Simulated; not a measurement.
# SiO2: how settings move the results

An exercise on one series of results from a longer session: the logs are not shown, and one member is left open.

Computed with an electronic-structure code (DFT PBE, scalar-relativistic, plane waves, PAW for the base; runs at other levels say so in their headings and inputs, unless a step's input says otherwise).

### The structure to begin with

The structure is trigonal, space group R32 (No. 155). The conventional cell has a = 7.951 Å, b = 7.951 Å, c = 7.850 Å, α = 90.00°, β = 90.00°, γ = 120.00°. Si (site symmetry 2) is surrounded by 4 O at 1.61 to 1.62 Å. O (site symmetry 2) is surrounded by 2 Si at 1.62 Å. O (site symmetry 2) is surrounded by 2 Si at 1.61 Å.

As a file:

```xyz
9
Lattice="3.9756 2.2953 2.6165 -3.9756 2.2953 2.6165 0.0000 -4.5906 2.6165" Properties=species:S:1:pos:R:3 pbc="T T T"
Si    1.7148    0.0000    3.9248
Si   -0.8574    1.4851    3.9248
Si   -0.8574   -1.4851    3.9248
O    -1.5148    0.0000    3.9248
O     0.7574   -1.3118    3.9248
O     0.7574    1.3118    3.9248
O    -1.3259   -2.2940    2.6165
O     2.6496   -0.0013    2.6165
O    -1.3237    2.2953    2.6165
```

Source of the structure: the Materials Project (structure only). It is taken as it stands there.

Set-up of the first run:

Contents of input.yaml:

```yaml
crystal:
  lattice:
    - [3.9755720963, 2.29529762, 2.6165425814]
    - [-3.9755720963, 2.29529762, 2.6165425814]
    - [0.0, -4.59059524, 2.6165425814]
  atoms:
    - { symbol: Si, position: [0.71567092, 0.28432908, 0.5] }
    - { symbol: Si, position: [0.5, 0.71567092, 0.28432908] }
    - { symbol: Si, position: [0.28432908, 0.5, 0.71567092] }
    - { symbol: O, position: [0.30948823, 0.69051177, 0.5] }
    - { symbol: O, position: [0.5, 0.30948823, 0.69051177] }
    - { symbol: O, position: [0.69051177, 0.5, 0.30948823] }
    - { symbol: O, position: [0.0, 0.33351834, 0.66648167] }
    - { symbol: O, position: [0.66648167, 0.0, 0.33351834] }
    - { symbol: O, position: [0.33351834, 0.66648167, 0.0] }
basis:
  ecutwfc: 420
kpoints:
  mp_grid: { grid: [6, 6, 6] }
hamiltonian:
  xc: pbe
scf:
  occupations: { method: gaussian, width: 0.1 }
output:
  forces: true
  stress: true
  eigenvalues: true
```

The run is started by

```bash
$ dft run input.yaml --threads 2 --pin off --max-ram 5120MiB --backend cpu --events-out ev --progress --plain --runs-dir out
```

Steps of the session up to this table: Probe: one point at the start; The base run, for reference; Functional: LDA; Functional: PBEsol; Functional set to r2SCAN.

One of the session's tables, all rows but one given; the rest of the session is left out.

| functional | gap on the mesh (eV) | largest force (eV/Å) |
| --- | --- | --- |
| PBE | ? | ? |
| LDA | 5.55 | 0.145 |
| PBEsol | 5.73 | 0.260 |
| r2SCAN | 6.37 | 0.097 |

Q: Estimate the row for PBE from the others.

As computed: gap on the mesh (eV): 5.72; largest force (eV/Å): 0.421. In the column «gap on the mesh (eV)» it lies between LDA (5.55) and PBEsol (5.73).

Times: CPU seconds on a shared machine, a rough guide.

Caveats from the session: The listed cell is far from this method's equilibrium (4.1 GPa, forces up to 0.42 eV/Å), so its values are not those of the relaxed crystal.
